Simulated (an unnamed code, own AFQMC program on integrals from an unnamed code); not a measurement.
**GeHO (doublet): AFQMC on the coupled-cluster ladder at scale of all distances = 1.111, cc-pVDZ**

Aim: compute GeHO (doublet) with auxiliary-field quantum Monte Carlo on the same integrals as coupled cluster, and set the energies side by side.

The runs use the unnamed code, Gaussian basis, and an in-house AFQMC program on its integrals; all values are calculated; cc-pVDZ, frozen cores.

To be run: PBE (unrestricted); r2SCAN (unrestricted); PBE0 (unrestricted); B3LYP (unrestricted); wB97M-V (unrestricted); B2PLYP (unrestricted); CCSD(T) on UHF; CCSDT(Q) on UHF; Phaseless AFQMC, CISD trial on UHF; Phaseless AFQMC, single-determinant trial on UHF; Free-projection AFQMC, CISD trial on UHF.

4 further runs of the same task are left out: 1 for a known fault of the program, 3 that didn't finish.

## (1) What is computed

The geometry derives from a PBE0/def2-TZVP stationary point (not a proven minimum). All distances are scaled together. No spin-orbit coupling is included. The filled d shell of Ge may be among the frozen orbitals whatever the setting's name suggests; the logs give the count.

3 atoms, charge 0, spin multiplicity 2.

Atoms are counted from 1 here; the program's logs count them from 0.

Bond lengths: Ge1–O2 1.984 Å, O2–H3 1.068 Å. Angles: Ge1–O2–H3 114.8°.

## (2) PBE (unrestricted)

Contents of in.yaml:

```yaml
crystal:
  periodic: [false, false, false]
  atoms:
    - {symbol: Ge, position_ang: [0.000000, 0.014884, 0.381351]}
    - {symbol: O, position_ang: [0.000000, -0.119155, -1.598447]}
    - {symbol: H, position_ang: [0.000000, 0.818709, -2.110392]}
basis:
  gaussian: {orbitals: cc-pVDZ}
magnetization: {spin_polarized: true, initial_magnetization: 1}
hamiltonian: {xc: {name: PBE}}
output: {orbitals: {seedname: orbitals}}
```

Command:

```
> dft run in.yaml --threads 1 --pin off --events-out ev --progress --plain --max-ram 1382MiB
```

Output:

```text
Functional definition: PBE
  name "PBE"
  cite "Perdew, Burke & Ernzerhof, Phys. Rev. Lett. 77, 3865 (1996) doi:10.1103/PhysRevLett.77.3865"
  parent pbe
  parameter kappa = 0.804
  parameter beta = 0.06672455060314922
  exchange = pbe_x(kappa = kappa, mu = beta*pi^2/3)
  correlation = pbe_c(beta = beta)
568 factors; their error is unknown
mean field evaluation 1: about -58562.6015 eV, gradient 4.0e1 eV
mean field evaluation 2: about -58430.9105 eV, gradient 1.3e2 eV
mean field evaluation 4: about -58568.2081 eV, gradient 1.1e1 eV
mean field evaluation 8: about -58569.0604 eV, gradient 5.9e-2 eV
mean field evaluation 16: about -58569.0453 eV, gradient 3.0e-5 eV
mean field evaluation 32: about -58568.6994 eV, gradient 4.6e-1 eV
mean field -58569.04530770 eV, -2152.3727155331 hartree, gradient 3.5e-6 eV, S^2 0.753791; 4 other end points of the search recorded, 0 dependent functions left out
reference -58569.04533469 eV, -2152.3727165251 hartree; 21, 20 occupied and 25, 26 virtual orbitals, 568 factors
Total energy: -58569.04533469 eV, -2152.3727165251 hartree
```

Wall time 2.5 s (1 thread of Arm Neoverse V1, shared host).

From the report: ⟨S²⟩ of the determinant 0.754 (pure doublet: 0.75).

## (3) r2SCAN (unrestricted)

Changes to in.yaml since step 2:

```diff
@@ -9,3 +9,2 @@
 magnetization: {spin_polarized: true, initial_magnetization: 1}
-hamiltonian: {xc: {name: PBE}}
-output: {orbitals: {seedname: orbitals}}
+hamiltonian: {xc: {name: r2SCAN}}
```

Same command.

Output, shortened:

```text
Functional definition: r2SCAN
  name "r2SCAN"
  cite "Furness, Kaplan, Ning, Perdew & Sun, J. Phys. Chem. Lett. 11, 8208 (2020) doi:10.1021/acs.jpclett.0c02405"
  cite "Furness, Kaplan, Ning, Perdew & Sun, J. Phys. Chem. Lett. 11, 9248 (2020) doi:10.1021/acs.jpclett.0c03077"
  parent r2scan
[...]
568 factors; their error is unknown
[...]
mean field -58578.21937113 eV, -2152.7098561459 hartree, gradient 2.5e-6 eV, S^2 0.756137; 4 other end points of the search recorded, 0 dependent functions left out
reference -58578.21938011 eV, -2152.7098564758 hartree; 21, 20 occupied and 25, 26 virtual orbitals, 568 factors
Total energy: -58578.21938011 eV, -2152.7098564758 hartree
```

Wall time 7 s (1 thread of Arm Neoverse V1, shared host).

From the report: ⟨S²⟩ of the determinant 0.756 (pure doublet: 0.75).

## (4) PBE0 (unrestricted)

Changes to in.yaml since step 3:

```diff
@@ -9,2 +9,3 @@
 magnetization: {spin_polarized: true, initial_magnetization: 1}
-hamiltonian: {xc: {name: r2SCAN}}
+hamiltonian: {xc: {name: PBE0}}
+output: {orbitals: {seedname: orbitals}}
```

The command is unchanged.

Output:

```text
Functional definition: PBE0
  name "PBE0"
  cite "Adamo & Barone, J. Chem. Phys. 110, 6158 (1999) doi:10.1063/1.478522"
  cite "Perdew, Burke & Ernzerhof, Phys. Rev. Lett. 77, 3865 (1996) doi:10.1103/PhysRevLett.77.3865"
  parent pbe
  parameter a = 0.25
  parameter kappa = 0.804
  parameter beta = 0.06672455060314922
  exchange = (1 - a)*pbe_x(kappa = kappa, mu = beta*pi^2/3) + a*exact_x
  correlation = pbe_c(beta = beta)
501 factors; integrals over basis functions are off by at most 1.7e-3 eV
mean field evaluation 1: about -58565.1792 eV, gradient 3.5e1 eV
mean field evaluation 2: about -58490.8097 eV, gradient 1.1e2 eV
mean field evaluation 4: about -58570.1342 eV, gradient 2.3e0 eV
mean field evaluation 8: about -58570.2033 eV, gradient 1.6e-1 eV
mean field evaluation 16: about -58570.2036 eV, gradient 7.7e-5 eV
mean field -58570.20356724 eV, -2152.4152807863 hartree, gradient 1.1e-5 eV, S^2 0.754591; 1 other end points of the search recorded, 0 dependent functions left out
reference -58570.20358747 eV, -2152.4152815298 hartree; 21, 20 occupied and 25, 26 virtual orbitals, 501 factors
Total energy: -58570.20358747 eV, -2152.4152815298 hartree
```

It took 2.3 s on 1 thread of Arm Neoverse V1, shared host.

From the report: ⟨S²⟩ of the determinant 0.755 (pure doublet: 0.75).

## (5) B3LYP (unrestricted)

Changes to in.yaml since step 4:

```diff
@@ -9,3 +9,2 @@
 magnetization: {spin_polarized: true, initial_magnetization: 1}
-hamiltonian: {xc: {name: PBE0}}
-output: {orbitals: {seedname: orbitals}}
+hamiltonian: {xc: {name: B3LYP}}
```

Launched as before.

Output, shortened:

```text
Functional definition: B3LYP
  name "B3LYP"
  cite "Stephens, Devlin, Chabalowski & Frisch, J. Phys. Chem. 98, 11623 (1994) doi:10.1021/j100096a001"
  cite "Becke, Phys. Rev. A 38, 3098 (1988) doi:10.1103/PhysRevA.38.3098"
  cite "Lee, Yang & Parr, Phys. Rev. B 37, 785 (1988) doi:10.1103/PhysRevB.37.785"
  cite "Vosko, Wilk & Nusair, Can. J. Phys. 58, 1200 (1980) doi:10.1139/p80-159"
[...]
501 factors; integrals over basis functions are off by at most 1.7e-3 eV
[...]
mean field -58580.90809981 eV, -2152.8086651025 hartree, gradient 1.0e-5 eV, S^2 0.752761; 4 other end points of the search recorded, 0 dependent functions left out
reference -58580.90827406 eV, -2152.8086715058 hartree; 21, 20 occupied and 25, 26 virtual orbitals, 501 factors
Total energy: -58580.90827406 eV, -2152.8086715058 hartree
```

Run time: 3.9 s. Hardware: 1 thread of Arm Neoverse V1, shared host.

From the report: ⟨S²⟩ of the determinant 0.753 (pure doublet: 0.75).

## (6) wB97M-V (unrestricted)

Changes to in.yaml since step 5:

```diff
@@ -9,2 +9,3 @@
 magnetization: {spin_polarized: true, initial_magnetization: 1}
-hamiltonian: {xc: {name: B3LYP}}
+hamiltonian: {xc: {name: wB97M-V}}
+output: {orbitals: {seedname: orbitals}}
```

Launched as before.

Output, shortened:

```text
Functional definition: wB97M-V
  name "wB97M-V"
  cite "Mardirossian & Head-Gordon, J. Chem. Phys. 144, 214110 (2016) doi:10.1063/1.4952647"
  cite "Becke, J. Chem. Phys. 107, 8554 (1997) doi:10.1063/1.475007"
  cite "Vydrov & Van Voorhis, J. Chem. Phys. 133, 244103 (2010) doi:10.1063/1.3521275"
  # Of w^i u^j: cxij and so on, Table III.
[...]
  gx(w, u) = 1 - cx + cx01*u + cx10*w
  gss(w, u) = css00 + css04*u^4 + css10*w + css20*w^2 + css43*w^4*u^3
  gos(w, u) = cos00 + cos10*w + (cos20 + cos21*u)*w^2 + (cos60 + cos61*u)*w^6
[...]
      + integral(e_c_pw_mod_opposite_spin*gos(b97_w_opposite, b97_u_opposite)) + vv10(b, c)
501 factors; integrals over basis functions are off by at most 1.7e-3 eV
127 factors; integrals over basis functions are off by at most 5.2e-6 eV
[...]
mean field -58575.87234668 eV, -2152.6236045881 hartree, gradient 1.1e-5 eV, S^2 0.752780; 1 other end points of the search recorded, 0 dependent functions left out
reference -58575.87237510 eV, -2152.6236056327 hartree; 21, 20 occupied and 25, 26 virtual orbitals, 501 factors
Total energy: -58575.87237510 eV, -2152.6236056327 hartree
```

Wall time 12 s (1 thread of Arm Neoverse V1, shared host).

From the report: ⟨S²⟩ of the determinant 0.753 (pure doublet: 0.75).

## (7) B2PLYP (unrestricted)

Changes to in.yaml since step 6:

```diff
@@ -9,3 +9,3 @@
 magnetization: {spin_polarized: true, initial_magnetization: 1}
-hamiltonian: {xc: {name: wB97M-V}}
-output: {orbitals: {seedname: orbitals}}
+hamiltonian: {xc: {name: B2PLYP}}
+correlation: {electrons: outside_noble_gas}
```

Same command.

Output, shortened:

```text
Functional definition: B2PLYP
  name "B2PLYP"
  cite "Grimme, J. Chem. Phys. 124, 034108 (2006) doi:10.1063/1.2148954"
  cite "Becke, Phys. Rev. A 38, 3098 (1988) doi:10.1103/PhysRevA.38.3098"
  cite "Lee, Yang & Parr, Phys. Rev. B 37, 785 (1988) doi:10.1103/PhysRevB.37.785"
[...]
501 factors; integrals over basis functions are off by at most 1.7e-3 eV
[...]
mean field -58564.15562006 eV, -2152.1930228269 hartree, gradient 7.1e-7 eV, S^2 0.755249; 4 other end points of the search recorded, 0 dependent functions left out
15 core orbitals not correlated: weight in the atoms' cores, before any rotation towards them, 0.998 or more for the frozen orbitals, at most 0.002 for the correlated occupied ones
reference -58564.15573041 eV, -2152.1930268821 hartree; 6, 5 occupied and 25, 26 virtual orbitals, 501 factors
second order -9.03535225 eV of doubles, -0.00000000 eV of singles
Total energy: -58566.59527552 eV, -2152.2826785112 hartree
```

Run time: 4.6 s. Hardware: 1 thread of Arm Neoverse V1, shared host.

From the report: ⟨S²⟩ of the determinant 0.755 (pure doublet: 0.75).

## (8) CCSD(T) on UHF

Changes to in.yaml since step 7:

```diff
@@ -9,3 +9,2 @@
 magnetization: {spin_polarized: true, initial_magnetization: 1}
-hamiltonian: {xc: {name: B2PLYP}}
-correlation: {electrons: outside_noble_gas}
+correlation: {method: ccsd_t, electrons: outside_noble_gas, hamiltonian_folder: ham}
```

The command is unchanged.

Output, shortened:

```text
Functional definition: HF
  name "HF"
  cite "Fock, Z. Phys. 61, 126 (1930) doi:10.1007/BF01340294"
  parent pbe
[...]
501 factors; integrals over basis functions are off by at most 1.7e-3 eV
[...]
mean field -58524.81614709 eV, -2150.7473238603 hartree, gradient 2.1e-6 eV, S^2 0.763338; 15 other end points of the search recorded, 0 dependent functions left out
determinant -58524.81614709 eV, -2150.7473238603 hartree, with singles and doubles -58532.30965010 eV, -2151.0227050168 hartree
determinant -58524.57613533 eV, -2150.7385035907 hartree, with singles and doubles -58531.98524683 eV, -2151.0107834166 hartree
determinant -58522.00098472 eV, -2150.6438685513 hartree, with singles and doubles -58528.21731542 eV, -2150.8723144911 hartree
determinant -58521.76282501 eV, -2150.6351163436 hartree, with singles and doubles -58528.42072373 eV, -2150.8797896087 hartree
[...]
determinant -58521.56268157 eV, -2150.6277612079 hartree, with singles and doubles -58528.25157324 eV, -2150.8735734428 hartree
determinant -58521.35447744 eV, -2150.6201098470 hartree, with singles and doubles -58529.13314185 eV, -2150.9059704917 hartree
determinant -58524.81614709 eV, -2150.7473238603 hartree, with singles and doubles -58532.31042018 eV, -2151.0227333165 hartree
determinant -58524.57613533 eV, -2150.7385035907 hartree, with singles and doubles -58531.98585681 eV, -2151.0108058328 hartree
15 core orbitals not correlated: weight in the atoms' cores, before any rotation towards them, 0.999 or more for the frozen orbitals, at most 0.002 for the correlated occupied ones
reference -58524.81614709 eV, -2150.7473238603 hartree; 6, 5 occupied and 25, 26 virtual orbitals, 501 factors
second order -7.05723773 eV of doubles, -0.00000000 eV of singles
cycle   1  -7.49427627 eV  change   -3.2e-6 eV  update   1.3e-6
perturbative correction -0.23591265 eV, -0.0086696299 hartree
Total energy: -58532.54633600 eV, -2151.0314030632 hartree
```

Run time: 12 s. Hardware: 1 thread of Arm Neoverse V1, shared host.

From the report: ⟨S²⟩ of the determinant 0.763 (pure doublet: 0.75); correlation -7.7302 eV; T1 0.031; largest double amplitude 0.06.

This run also writes the integrals to the folder ham.

[end of part 1 of 2]
